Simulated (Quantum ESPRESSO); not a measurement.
**GaP under changes of volume**

One of the cells (20.236 Å³/atom); the others are scaled copies at fixed shape and fractional positions:

```
Ga P
1.0
     3.84172    0.00000    0.00000
    -1.92086    3.32703    0.00000
     0.00000    0.00000    6.33293
Ga P
2 2
Direct
  0.33333 0.66667 0.00005
  0.66667 0.33333 0.50005
  0.33333 0.66667 0.37395
  0.66667 0.33333 0.87395
```

Measurements of this composition are mostly on another form, of space group No. 216.

| Item | Value |
| --- | --- |
| Program | Quantum ESPRESSO 7.5 |
| Functional | r2SCAN |
| Potentials or basis | SG15 PBE 1.2 |
| Cutoff | 1197 eV |
| Density cutoff | 4789 eV |
| k mesh | 4 × 4 × 2 |
| Occupations | fermi-dirac, width 0.05 eV |
| Spin | no spin polarisation |

```csv
volume (Å³/atom),energy over the lowest point (meV/atom),pressure (GPa),gap on the mesh (eV)
19.022,?,?,?
19.427,4.62,2.9,1.66
19.831,0.00,0.8,1.60
20.236,0.31,-1.0,1.54
20.641,5.09,-2.7,1.49
21.046,13.88,-4.2,1.43
21.450,26.28,-5.6,1.38
```

Q: What does the run at 19.022 Å³/atom give?

A: Energy over the lowest point 14.69 meV/atom; pressure 5.1 GPa; gap on the mesh 1.65 eV.

Worked out: A Birch-Murnaghan fit of order 3 (a polynomial in V^(-2/3)) to the other rows has its minimum at 20.01 Å³/atom with B0 = V·E''(V) = 92 GPa and B' = 4.1 at fixed shape and positions, which overstates the stiffness. It gives 14.73 meV/atom at 19.022 Å³/atom, against the run's 14.69, and -dE/dV = 5.2 GPa, against 5.1. A straight line through the other rows of the gap, of slope -2.83 eV per unit of ln V, extrapolates to 1.72 eV, against the run's 1.65.

Energies are extrapolated to zero smearing.

Caveats: all runs use coarse meshes; the potentials were made for another functional, which shifts forces and pressure.

A mesh can miss the band edges. Spin-orbit coupling on Ga is left out.

Run times: 7 timed runs behind this (r2SCAN single point; inputs of 4 atoms) took 90 to 96 s of wall time each (median 91 s), on 4 MPI ranks of Arm Neoverse V1. Launch command: `OMP_NUM_THREADS=1 mpirun -n 4 pw.x -nk 2 -in pw.in > pw.out`. The hosts were shared, so the times are rough.
